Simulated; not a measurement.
**C3O: one candidate of a structure search**

Where does this trial cell of C3O go when cell and atoms are let free?

Computed with an electronic-structure code (DFT PBE+D3(BJ), scalar-relativistic, plane waves, PAW, unless a step's input says otherwise).

**1. The structure to begin with**

The structure is cubic, space group Fm-3m (No. 225). Conventional cell: a = 5.495 Å, b = 5.495 Å, c = 5.495 Å, α = 90.00°, β = 90.00°, γ = 90.00°. Around C (site symmetry -43m) lie 4 C at 2.38 Å and 4 O at 2.38 Å. C (site symmetry m-3m) has 8 C at 2.38 Å as nearest neighbours. O (site symmetry m-3m) is surrounded by 8 C at 2.38 Å.

As a file:

```
C O
1.0
     0.00000    2.74741    2.74741
     2.74741    0.00000    2.74741
     2.74741    2.74741    0.00000
C O
3 1
Cartesian
  4.1211 4.1211 4.1211
  1.3737 1.3737 1.3737
  0.0000 0.0000 0.0000
  2.7474 2.7474 2.7474
```

A structure generator made this guess: species swapped into a database cell of SbPd3 (Fm-3m, No. 225), with O on the Sb sites and C on the Pd sites. Its size is a rough estimate.

**2. Probe: one point on a coarse mesh**

input.yaml reads:

```yaml
crystal:
  lattice:
    - [0.0, 2.74741385, 2.74741385]
    - [2.74741385, 0.0, 2.74741385]
    - [2.74741385, 2.74741385, 0.0]
  atoms:
    - { symbol: C, position: [0.75, 0.75, 0.75] }
    - { symbol: C, position: [0.25, 0.25, 0.25] }
    - { symbol: C, position: [0.0, 0.0, 0.0] }
    - { symbol: O, position: [0.5, 0.5, 0.5] }
basis:
  ecutwfc: 420
kpoints:
  mp_grid: { grid: [6, 6, 6] }
hamiltonian:
  xc: pbe
  dispersion: d3bj
scf:
  occupations: { method: gaussian, width: 0.1 }
  lower_state_search: "off"
output:
  forces: true
  stress: true
  eigenvalues: true
```

On the command line:

```
> dft run input.yaml --threads 1 --pin off --max-ram 2560MiB --backend cpu --events-out ev --progress --plain --runs-dir out
```

Log, cut to the lines that bear on the results:

```text
Warning: RAYON_NUM_THREADS=1 ignored (pool sized by the plan → 1); use --threads N
[...]
Pseudopotentials: kind: paw
Pseudopotential: C, paw, valence charge 4, recommended cutoff 420 eV (normal), C.paw
Pseudopotential: O, paw, valence charge 6, recommended cutoff 420 eV (normal), O.paw
Functional definition: PBE
[...]
Crystal: 4 atoms, lattice volume = 41.477 Å³
Basis set: ecut = 420 eV, 869 PW (Γ), exchange–correlation on 54×54×54 points (8 copies of the dense FFT grid, shifted against one another)
Bands: 13, of which v1, the nominal top of the filled ones, is band 9 counted from 1 (8 counted from 0)
Symmetry: 48 space group operations
Space group: Fm-3m (ITA 225), of the structure as read, at distance tolerance 3.5e-5 Å
[...]
E sigma→0 (E₀):  -1301.851208 eV
Entropy (-TS):   -0.023932 eV (-5.983 meV/atom)
Fermi energy:    4.484121 eV
[...]
--- Forces (eV/Å), atoms counted from 1 ---
  atom   1  C     -0.00000000    -0.00000000    -0.00000000
  atom   2  C     -0.00000000     0.00000000    -0.00000000
  atom   3  C     -0.00000000     0.00000000    -0.00000000
  atom   4  O      0.00000000     0.00000000    -0.00000000
[...]
--- Stress (GPa, compression-positive) ---
      -29.618971      -0.000000       0.000000
       -0.000000     -29.618971      -0.000000
       -0.000000      -0.000000     -29.618971
  P = ⅓ Tr σ = -29.6190 GPa (-296.190 kbar)
--- Band table (eV; the first three rows and the last of 16) ---
  k-point 0: bands = ["-13.0970", "-6.8866", "-1.7599", "0.4269", "2.0299", "2.0299", "2.0299", "3.4597", "3.4597", "3.4597", "3.8843", "3.8843", "3.8843", "9.1847", "9.1847", "9.1847", "17.2755"]
[...]
```

It took 0.75 s on 1 thread of Arm Neoverse V2, shared host; peak memory 0.26 GiB.

The probe gives pressure -29.6 GPa, largest force 0.00 eV/Å, gap on this mesh none (metal). A cheap, loose relaxation comes first.

**3. Spin check on a coarse mesh**

input.yaml reads:

```yaml
crystal:
  lattice:
    - [0.0, 2.74741385, 2.74741385]
    - [2.74741385, 0.0, 2.74741385]
    - [2.74741385, 2.74741385, 0.0]
  atoms:
    - { symbol: C, position: [0.75, 0.75, 0.75], spin: 1.0 }
    - { symbol: C, position: [0.25, 0.25, 0.25], spin: 1.0 }
    - { symbol: C, position: [0.0, 0.0, 0.0], spin: 1.0 }
    - { symbol: O, position: [0.5, 0.5, 0.5], spin: 1.0 }
basis:
  ecutwfc: 420
kpoints:
  mp_grid: { grid: [6, 6, 6] }
hamiltonian:
  xc: pbe
  dispersion: d3bj
scf:
  occupations: { method: gaussian, width: 0.1 }
  lower_state_search: "off"
output:
  forces: true
  stress: true
  eigenvalues: true
  populations: true
magnetization:
  spin_polarized: true
```

On the command line:

```
> dft run input.yaml --threads 1 --pin off --max-ram 2560MiB --backend cpu --events-out ev --progress --plain --runs-dir out
```

Log, cut to the lines that bear on the results:

```text
[...]
SCF converged after 17 iterations
Magnetization: 1.2456 μB (9.6228 up, 8.3772 down)
Absolute magnetization: 1.2621 μB (∫|ρ↑−ρ↓|, with the PAW one-centre terms)
Spin contamination: 0.0443 ħ² per cell (⟨S²⟩ above its minimum at these occupations)
[...]
--- Band table (eV; the first three rows and the last of 32) ---
  k-point 0 ↑: bands = ["-13.7652", "-7.1309", "-1.7603", "0.3082", "1.3639", "1.3639", "1.3639", "3.4535", "3.4535", "3.4535", "3.7659", "3.7659", "3.7659", "9.0150", "9.0150"]
[...]
--- Löwdin populations: 4 sites ---
  site symbol       q [e]    m [muB]
     0      C      3.8727     0.0502
     1      C      3.8727     0.0502
     2      C      3.9888     0.2917
     3      O      6.2200     0.8508
  spilling = 0.002549 (of n_electrons = 18.000000)
```

It took 2.2 s on 1 thread of Arm Neoverse V2, shared host; peak memory 0.27 GiB.

By site:

```csv
atom,moment in the atom's sphere (μB),Löwdin electrons
C1,0.05,3.87
C2,0.05,3.87
C3,0.24,3.99
O4,0.81,6.22
```

The same cell is solved with trial moments on C and O. The largest site moment that stays is 0.81 μB and the cell's total 1.25 μB. The workflow keeps spin only above 0.25 μB on a site, so spin is kept from here on.

**4. A loose first relaxation**

input.yaml, as its differences from that of step 3:

```diff
@@ -27 +27,6 @@
   spin_polarized: true
+relax:
+  adjacent_minimum: "off"
+  f_tol: 0.04
+  max_steps: 70
+  cell: { stress_tol: 0.4 }
```

On the command line:

```
> dft run input.yaml --threads 1 --pin off --max-ram 2560MiB --backend cpu --events-out ev --progress --plain --runs-dir out
```

Log:

```text
Warning: RAYON_NUM_THREADS=1 ignored (pool sized by the plan → 1); use --threads N
Engine: dft, aarch64-unknown-linux-gnu
[... 4 set-up lines as earlier in the session ...]
  parameter kappa = 0.804
  parameter beta = 0.06672455060314922
  exchange = pbe_x(kappa = kappa, mu = beta*pi^2/3)
  correlation = pbe_c(beta = beta)
Crystal: 4 atoms, lattice volume = 41.477 Å³
Basis set: ecut = 420 eV, 869 PW (Γ), exchange–correlation on 54×54×54 points (8 copies of the dense FFT grid, shifted against one another)
Bands: 15, of which v1, the nominal top of the filled ones, is band 9 counted from 1 (8 counted from 0)
[... 2 set-up lines as earlier in the session ...]
Magnetic group: BNS 225.116 (UNI 1618), of the structure as read, at distance tolerance 3.5e-5 Å
k-points: 16 of 216
Non-local potential: C, projectors of the file, l = 0: 2, l = 1: 2, l = 2: 1
Non-local potential: O, projectors of the file, l = 0: 2, l = 1: 2, l = 2: 1
PAW form: soft (Blöchl's): semilocal exchange-correlation on the pseudo side does not see the compensation charge
PAW one-centre angular grid: C, 110 points (default); XC on 64 Gauss nodes
PAW one-centre angular grid: O, 110 points (default); XC on 64 Gauss nodes
Starting moments: Σ|m| = 4 μB on 4 of 4 sites
Initial wavefunctions: pseudopotential atomic-orbital guess
Functional: x = pbe(κ = 0.804, μ = 0.2195149727645171), c = pbe(β = 0.06672455060314922)
SCF iter   1: F=—  HF=-1301.387769 eV  |F-HF|=—  |Δ(HF+E_count)|=         —  Δρ=4.31e-2 (↑4.31e-2 ↓3.00e-2)  dr2=6.06e-1  dr2_m=4.21e-1  M=1.874 μB ∫|m|=1.874 μB  β_m=0.30  ethr=3.10e-3  ⟨swp⟩=4.7  Hψ=2062  notcnv=0
preconditioner: auto → Kerker (q_TF=auto, 2.374 Å⁻¹)  [metal: Δε(μ)=0.038 eV  Ē_g=8.677 eV  σ=0.100 eV  W_gap=0.21  n_scr=14 (ndim 8)  ℏωp=24.5 eV  f_vac=0.000  D(μ)=1.62/eV (n_scr^D=14)]
spin=Collinear: Kerker preconditioning applied to the charge; magnetization (m = ρ↑ − ρ↓) channel mixes plain (no charge-response kernel on spin).
SCF iter   2: F=—  HF=-1301.540933 eV  |F-HF|=—  |Δ(HF+E_count)|=   1.53e-1  Δρ=3.03e-2 (↑3.03e-2 ↓2.27e-2)  dr2=1.10e-1  dr2_m=2.46e-1  M=1.747 μB ∫|m|=1.747 μB  β_m=0.30  ethr=3.10e-3  ⟨swp⟩=1.6  Hψ=770  notcnv=0  defer=27
SCF iter   3: F=—  HF=-1301.661122 eV  |F-HF|=—  |Δ(HF+E_count)|=   1.20e-1  Δρ=2.24e-2 (↑2.24e-2 ↓1.79e-2)  dr2=2.28e-2  dr2_m=1.49e-1  M=1.642 μB ∫|m|=1.642 μB  β_m=0.30  ethr=6.10e-4  ⟨swp⟩=2.2  Hψ=696  notcnv=0  defer=37
SCF iter   4: F=—  HF=-1301.741919 eV  |F-HF|=—  |Δ(HF+E_count)|=   8.08e-2  Δρ=1.73e-2 (↑1.73e-2 ↓1.52e-2)  dr2=1.04e-2  dr2_m=9.73e-2  M=1.539 μB ∫|m|=1.539 μB  β_m=0.30  ethr=1.27e-4  ⟨swp⟩=1.3  Hψ=493  notcnv=0  defer=37
SCF iter   5: F=—  HF=-1301.793213 eV  |F-HF|=—  |Δ(HF+E_count)|=   5.13e-2  Δρ=1.24e-2 (↑1.24e-2 ↓1.23e-2)  dr2=4.25e-4  dr2_m=5.78e-2  M=1.484 μB ∫|m|=1.484 μB  β_m=0.30  ethr=5.79e-5  ⟨swp⟩=2.2  Hψ=751  notcnv=0  defer=37
SCF iter   6: F=—  HF=-1301.824152 eV  |F-HF|=—  |Δ(HF+E_count)|=   3.09e-2  Δρ=1.03e-2 (↑9.65e-3 ↓1.03e-2)  dr2=2.08e-3  dr2_m=3.76e-2  M=1.428 μB ∫|m|=1.428 μB  β_m=0.30  ethr=2.36e-6  ⟨swp⟩=2.1  Hψ=754  notcnv=0  defer=36
SCF iter   7: F=—  HF=-1301.843577 eV  |F-HF|=—  |Δ(HF+E_count)|=   1.94e-2  Δρ=8.35e-3 (↑8.35e-3 ↓7.26e-3)  dr2=3.51e-3  dr2_m=2.26e-2  M=1.391 μB ∫|m|=1.391 μB  β_m=0.30  ethr=2.36e-6  ⟨swp⟩=2.0  Hψ=772  notcnv=0  defer=35
Mixer restart at iter 7: flushing history
spin-set hold released at iteration 7 (site moments contracting): the magnetisation degrees of freedom join the quasi-Newton model from the next iteration; the mixer history was flushed
SCF iter   8: F=—  HF=-1301.854956 eV  |F-HF|=—  |Δ(HF+E_count)|=   1.14e-2  Δρ=6.67e-3 (↑6.10e-3 ↓6.67e-3)  dr2=1.30e-3  dr2_m=1.53e-2  M=1.359 μB ∫|m|=1.359 μB  β_m=0.65  ethr=2.36e-6  ⟨swp⟩=2.1  Hψ=825  notcnv=0  defer=35
SCF iter   9: F=—  HF=-1301.868996 eV  |F-HF|=—  |Δ(HF+E_count)|=   1.40e-2  Δρ=4.31e-3 (↑4.31e-3 ↓3.18e-3)  dr2=3.28e-3  dr2_m=4.73e-3  M=1.300 μB ∫|m|=1.301 μB  β_m=0.82  ethr=2.36e-6  ⟨swp⟩=2.0  Hψ=785  notcnv=0  defer=34
SCF iter  10: F=—  HF=-1301.875451 eV  |F-HF|=—  |Δ(HF+E_count)|=   6.46e-3  Δρ=1.05e-3 (↑1.05e-3 ↓8.52e-4)  dr2=9.27e-4  dr2_m=2.14e-4  M=1.219 μB ∫|m|=1.229 μB  β_m=0.81  ethr=2.36e-6  ⟨swp⟩=2.0  Hψ=743  notcnv=0  defer=34
SCF iter  11: F=—  HF=-1301.875449 eV  |F-HF|=—  |Δ(HF+E_count)|=   2.12e-6  Δρ=6.19e-4 (↑3.67e-4 ↓6.19e-4)  dr2=5.06e-5  dr2_m=9.00e-5  M=1.213 μB ∫|m|=1.224 μB  β_m=0.91  ethr=2.36e-6  ⟨swp⟩=1.9  Hψ=675  notcnv=0  defer=31
SCF iter  12: F=—  HF=-1301.875565 eV  |F-HF|=—  |Δ(HF+E_count)|=   1.17e-4  Δρ=5.45e-4 (↑2.48e-4 ↓5.45e-4)  dr2=9.49e-5  dr2_m=5.13e-5  M=1.213 μB ∫|m|=1.227 μB  β_m=0.91  ethr=2.81e-7  ⟨swp⟩=2.0  Hψ=733  notcnv=0  defer=31
SCF iter  13: F=—  HF=-1301.875625 eV  |F-HF|=—  |Δ(HF+E_count)|=   5.97e-5  Δρ=2.57e-4 (↑1.92e-4 ↓2.57e-4)  dr2=3.95e-6  dr2_m=1.89e-5  M=1.228 μB ∫|m|=1.244 μB  β_m=0.95  ethr=2.81e-7  ⟨swp⟩=2.0  Hψ=715  notcnv=0  defer=31
SCF iter  14: F=—  HF=-1301.875650 eV  |F-HF|=—  |Δ(HF+E_count)|=   2.52e-5  Δρ=2.27e-4 (↑9.63e-5 ↓2.27e-4)  dr2=3.08e-5  dr2_m=6.04e-6  M=1.239 μB ∫|m|=1.255 μB  β_m=0.95  ethr=2.19e-8  ⟨swp⟩=2.0  Hψ=755  notcnv=0  defer=31
SCF iter  15: F=—  HF=-1301.875653 eV  |F-HF|=—  |Δ(HF+E_count)|=   2.32e-6  Δρ=3.29e-5 (↑1.27e-5 ↓3.29e-5)  dr2=3.11e-7  dr2_m=1.76e-7  M=1.247 μB ∫|m|=1.263 μB  β_m=0.98  ethr=2.19e-8  ⟨swp⟩=2.0  Hψ=758  notcnv=0  defer=31
iter 16 did not close the SCF: its close was put off for a magnetic moment that had not settled (scf_convergence_deferred on its scf_iter line)
SCF iter  16: F=-1301.875653 eV  HF=-1301.875653 eV  |F-HF|=5.40e-9  |Δ(HF+E_count)|=   2.75e-7  Δρ=6.76e-6 (↑4.32e-6 ↓6.76e-6)  dr2=1.37e-8  dr2_m=1.04e-8  M=1.245 μB ∫|m|=1.262 μB  β_m=0.99  ethr=5.56e-10  ⟨swp⟩=5.1  Hψ=1994  notcnv=0
iter 17 did not close the SCF: its close was put off until two iterations running show no level that it waits for move by more than its bar (scf_convergence_deferred on its scf_iter line)
SCF iter  17: F=-1301.875653 eV  HF=-1301.875653 eV  |F-HF|=2.40e-10  |Δ(HF+E_count)|=   1.23e-8  Δρ=1.07e-6 (↑1.07e-6 ↓6.03e-7)  dr2=4.69e-10  dr2_m=2.09e-10  M=1.246 μB ∫|m|=1.262 μB  β_m=0.99  ethr=7.60e-11  ⟨swp⟩=1.0  Hψ=1348  notcnv=0
SCF iter  18: F=-1301.875653 eV  HF=-1301.875653 eV  |F-HF|=0.00e0  |Δ(HF+E_count)|=  5.80e-10  Δρ=1.95e-7 (↑1.95e-7 ↓1.33e-7)  dr2=7.57e-12  dr2_m=8.94e-12  M=1.246 μB ∫|m|=1.262 μB  ethr=2.61e-12  ⟨swp⟩=1.0  Hψ=1359  notcnv=0
SCF 1 converged in 18 iterations: F = -1301.875653 eV  dr2 = 7.57e-12
relax step   1: F+E_penalty+E_count = -1301.87565294 eV  Δ(F+E_penalty+E_count) = +0.000e0 eV  max|allowed force component| = 3.007e-17 eV/Å  Δτ_max = 0.0000 Å  P = -29.144 GPa  Ω = 41.477 Å³  (18 SCF iters, accepted)
[... from here on, the SCF cycles and remarks between the steps are left out ...]
relax step   2: F+E_penalty+E_count = -1302.91439474 eV  Δ(F+E_penalty+E_count) = -1.039e0 eV  max|allowed force component| = 1.133e-16 eV/Å  Δτ_max = 0.0000 Å  P = -26.024 GPa  Ω = 35.701 Å³  energy of the carried Pulay correction = +2.440e-2 eV  (15 SCF iters, dr2 threshold 4.00e-7 eV, accepted)
relax step   3: F+E_penalty+E_count = -1303.45282114 eV  Δ(F+E_penalty+E_count) = -5.384e-1 eV  max|allowed force component| = 2.087e-16 eV/Å  Δτ_max = 0.0000 Å  P = -7.683 GPa  Ω = 30.489 Å³  energy of the carried Pulay correction = +4.979e-2 eV  (10 SCF iters, dr2 threshold 4.00e-7 eV, accepted)
relax step   4: F+E_penalty+E_count = -1303.54790214 eV  Δ(F+E_penalty+E_count) = -9.508e-2 eV  max|allowed force component| = 4.533e-16 eV/Å  Δτ_max = 0.0000 Å  P = -6.008 GPa  Ω = 28.736 Å³  energy of the carried Pulay correction = +5.918e-2 eV  (19 SCF iters, dr2 threshold 4.00e-7 eV, accepted)
relax step   5: F+E_penalty+E_count = -1303.10774984 eV  Δ(F+E_penalty+E_count) = +4.402e-1 eV  max|allowed force component| = 4.811e-16 eV/Å  Δτ_max = 0.0000 Å  P = +37.809 GPa  Ω = 24.243 Å³  energy of the carried Pulay correction = +8.552e-2 eV  (12 SCF iters, dr2 threshold 4.00e-7 eV, rejected (line search))
relax step   6: F+E_penalty+E_count = -1303.57066900 eV  Δ(F+E_penalty+E_count) = -2.277e-2 eV  max|allowed force component| = 4.302e-16 eV/Å  Δτ_max = 0.0000 Å  P = -1.570 GPa  Ω = 28.024 Å³  energy of the carried Pulay correction = +6.313e-2 eV  (13 SCF iters, accepted)
relax step   7: F+E_penalty+E_count = -1303.57228843 eV  Δ(F+E_penalty+E_count) = -1.619e-3 eV  max|allowed force component| = 4.649e-16 eV/Å  Δτ_max = 0.0000 Å  P = +1.356 GPa  Ω = 27.781 Å³  energy of the carried Pulay correction = +6.450e-2 eV  (10 SCF iters, dr2 threshold 4.00e-7 eV, accepted)
relax step   8: F+E_penalty+E_count = -1303.57213560 eV  Δ(F+E_penalty+E_count) = +1.528e-4 eV  max|allowed force component| = 4.510e-16 eV/Å  Δτ_max = 0.0000 Å  P = +0.004 GPa  Ω = 27.886 Å³  energy of the carried Pulay correction = +6.391e-2 eV  (10 SCF iters, dr2 threshold 4.00e-7 eV, accepted)
relax step   9: F+E_penalty+E_count = -1303.56079552 eV  Δ(F+E_penalty+E_count) = +1.134e-2 eV  max|allowed force component| = 4.395e-16 eV/Å  Δτ_max = 0.0000 Å  P = -0.962 GPa  Ω = 27.886 Å³  stress off target by 9.62e-1 GPa  SCF on the basis re-selected at this cell (its energy is not comparable with the rows above)  (7 SCF iters)
relax step  10: F+E_penalty+E_count = -1303.56136743 eV  Δ(F+E_penalty+E_count) = -5.719e-4 eV  max|allowed force component| = 4.395e-16 eV/Å  Δτ_max = 0.0000 Å  P = +0.010 GPa  Ω = 27.811 Å³  energy of the carried Pulay correction = +3.461e-4 eV  (9 SCF iters, dr2 threshold 4.00e-7 eV, accepted)
relax step  11: F+E_penalty+E_count = -1303.56108317 eV  Δ(F+E_penalty+E_count) = +2.843e-4 eV  max|allowed force component| = 4.441e-16 eV/Å  Δτ_max = 0.0000 Å  P = -0.011 GPa  Ω = 27.811 Å³  stress off target by 1.08e-2 GPa  SCF on the basis re-selected at this cell (its energy is not comparable with the rows above)  (4 SCF iters)
basis re-selected at this cell: Δ(F+E_penalty+E_count) = +2.843e-4 eV, ΔP = -0.020 GPa vs the last step (what re-selecting the basis moved, of the pressure what is left beyond the Pulay correction that the steps carried, after the strain that the cell walked since its last selection, with what the two solves' SCF thresholds leave and, on support functions, any second-order correction that the steps lacked; it is no measure of the basis error at this ecutwfc). This SCF's stress stands 1.08e-2 GPa from its target on what of the cell is left free (relax.cell.stress_tol is 4.00e-1 GPa) and its largest allowed force component is 4.44e-16 eV/Å (relax.f_tol is 4.00e-2 eV/Å): within both
dispersion: the relaxed geometry stands within reach of a switch of an atom's C6, across which e_disp changes (each atom's share, over what another start of this relaxation can change, counted as every distance, since the cell relaxes too: site 0 (C), some 0.05 eV, crossed with farther neighbours; site 1 (C), some 0.05 eV, crossed with farther neighbours; site 2 (C), some 0.04 eV, crossed with nearer neighbours; some 0.15 eV in sum): a start on the other side of the switch can end at another minimum, lower or higher, and the walk did not compare the two: the deck asks for no search across the switch (relax.adjacent_minimum is not search) (hamiltonian.dispersion, Limitations)
SCF converged after 4 iterations
Magnetization: 0.0000 μB (9.0000 up, 9.0000 down)
Absolute magnetization: 0.0000 μB (∫|ρ↑−ρ↓|, with the PAW one-centre terms)
Spin contamination: 0.0000 ħ² per cell (⟨S²⟩ above its minimum at these occupations)
Per-site moments (μB) at R_I (Å): [(-3.2361363970386688e-6, 0.8590452492981238), (-3.2361363969940886e-6, 0.8590452492981242), (3.878023437882675e-6, 0.8590452492981242), (3.3790659129481e-5, 0.8590452492981238)]
Free energy (F): -1303.561083 eV
Harris-Foulkes:  -1303.561083 eV  (|F-HF|=7.05e-11)
Internal energy: -1303.555187 eV  (E = F + TS)
E sigma→0 (E₀):  -1303.558135 eV
Entropy (-TS):   -0.005896 eV (-1.474 meV/atom)
Fermi energy:    10.016115 eV
--- Per-component energies (eV) ---
  E_band       = 46.692286
  E_kinetic    = 403.708757
  E_local      = -383.054556  (includes V_loc(G=0)·N_el)
  E_nonlocal   = 133.254083
  E_hartree    = 100.989516
  E_xc         = -210.324575
  E_vxc        = -262.938059  (∫ρ·V_xc dr)
  E_paw        = -448.190030  (= ΣΔE_a)
  E_vpaw       = -46.259105  (= ΣTr[D̂ρ^β])
  E_aug_tail   = 0.002229  (compensation charges beyond the density's cutoff)
  E_ewald      = -899.141056
  E_disp       = -0.799555  (pairwise vdW)
  E_smearing   = -0.005896  (= −TS)
  E_closure    = 0.000000  (closes the sum)
  Σ components = -1303.561083   (vs F -1303.561083, Δ=0.00e0)
--- Forces (eV/Å), atoms counted from 1 ---
  atom   1  C     -0.00000000    -0.00000000    -0.00000000
  atom   2  C      0.00000000     0.00000000     0.00000000
  atom   3  C     -0.00000000     0.00000000    -0.00000000
  atom   4  O      0.00000000    -0.00000000     0.00000000
  max |Σ_I F_I| component: 9.25e-18 eV/Å
--- Stress (GPa, compression-positive) ---
       -0.010817      -0.000000      -0.000000
       -0.000000      -0.010817      -0.000000
       -0.000000      -0.000000      -0.010817
  P = ⅓ Tr σ = -0.0108 GPa (-0.108 kbar)
--- Band table (eV; the first three rows and the last of 32) ---
  k-point 0 ↑: bands = ["-11.0709", "-2.0306", "5.1555", "5.7370", "5.7370", "5.7370", "7.6328", "7.6328", "7.6328", "8.6111", "8.6111", "8.6111", "9.0222", "17.2022", "17.2022"]
  k-point 1 ↑: bands = ["-10.7482", "-2.4491", "2.9828", "5.2047", "5.2047", "6.0325", "6.5444", "7.5187", "7.5187", "9.3527", "9.3527", "10.2276", "12.0247", "16.2836", "16.9655"]
  k-point 2 ↑: bands = ["-9.9279", "-3.6303", "0.9335", "4.7368", "4.7368", "5.2087", "6.5978", "6.5978", "7.7594", "11.3637", "11.3637", "12.1684", "14.1381", "15.8692", "16.2274"]
  k-point 15 ↓: bands = ["-8.8214", "-2.6915", "-1.5963", "-0.9818", "3.8862", "5.3769", "7.6953", "8.9432", "10.6374", "11.4819", "13.5443", "14.0223", "14.1171", "15.9812", "16.2611"]
--- Relaxed structure (9 steps of the walk, 8 accepted, 2 SCFs on fresh bases) ---
  F+E_penalty+E_count = -1303.56108317 eV   max|allowed force component| = 4.441e-16 eV/Å   (the final SCF, on the basis selected at the relaxed cell)
  cell:  # Å, volume = 27.8109 Å³
    - [3.547652774116638e-33, 2.404703059046503, 2.404703059046503]
    - [2.404703059046503, -6.050754251194347e-34, 2.404703059046503]
    - [2.404703059046503, 2.404703059046503, 6.878752244409043e-34]
  atoms:
    - { symbol: C, position: [0.7499999999999999, 0.7499999999999999, 0.7499999999999999] }
    - { symbol: C, position: [0.25, 0.25, 0.25] }
    - { symbol: C, position: [3.792635476428214e-34, -4.033661285705849e-34, -3.2118039486507972e-34] }
    - { symbol: O, position: [0.5, 0.5, 0.5] }
--- Löwdin populations: 4 sites ---
  site symbol       q [e]    m [muB]
     0      C      3.8439    -0.0000
     1      C      3.8439    -0.0000
     2      C      4.0169     0.0000
     3      O      6.2173     0.0000
  spilling = 0.004342 (of n_electrons = 18.000000)
```

Wall time 19 s (1 thread of Arm Neoverse V2, shared host); peak memory 0.28 GiB.

Step by step:

| step | E - E(step 1) (eV/cell) | largest force component (eV/Å) | pressure (GPa) | volume (Å³) |
| --- | --- | --- | --- | --- |
| 1 | 0.0000 | 0.0000 | -29.14 | 41.48 |
| 2 | -1.0387 | 0.0000 | -26.02 | 35.70 |
| 3 | -1.5772 | 0.0000 | -7.68 | 30.49 |
| 4 | -1.6722 | 0.0000 | -6.01 | 28.74 |
| 5 | -1.2321 | 0.0000 | 37.81 | 24.24 |
| 6 | -1.6950 | 0.0000 | -1.57 | 28.02 |
| 7 | -1.6966 | 0.0000 | 1.36 | 27.78 |
| 8 | -1.6965 | 0.0000 | 0.00 | 27.89 |
| 9 | -1.6851 | 0.0000 | -0.96 | 27.89 |
| 10 | -1.6857 | 0.0000 | 0.01 | 27.81 |
| 11 | -1.6854 | 0.0000 | -0.01 | 27.81 |

Step 1 is the start. Steps 9, 11 each repeat the geometry before them on a plane-wave basis chosen anew, so the energy can jump there without any move. Step 5 was tried and not accepted.

Lengths and angles in the start's conventional setting:

|  | before | after | change |
| --- | --- | --- | --- |
| a (Å) | 5.495 | 4.809 | -12.5 % |
| b (Å) | 5.495 | 4.809 | -12.5 % |
| c (Å) | 5.495 | 4.809 | -12.5 % |
| volume (Å³/atom) | 10.37 | 6.95 | -32.9 % |
| shortest distance (Å) | 2.379 | 2.083 | -12.5 % |
| space group (0.01 Å) | Fm-3m | Fm-3m | same |

The run keeps the 48 symmetry operations of the start, so it could not have lowered the symmetry.

By site:

```csv
atom,Löwdin electrons
C1,3.84
C2,3.84
C3,4.02
O4,6.22
```

(Continued in part 2 of 2.)
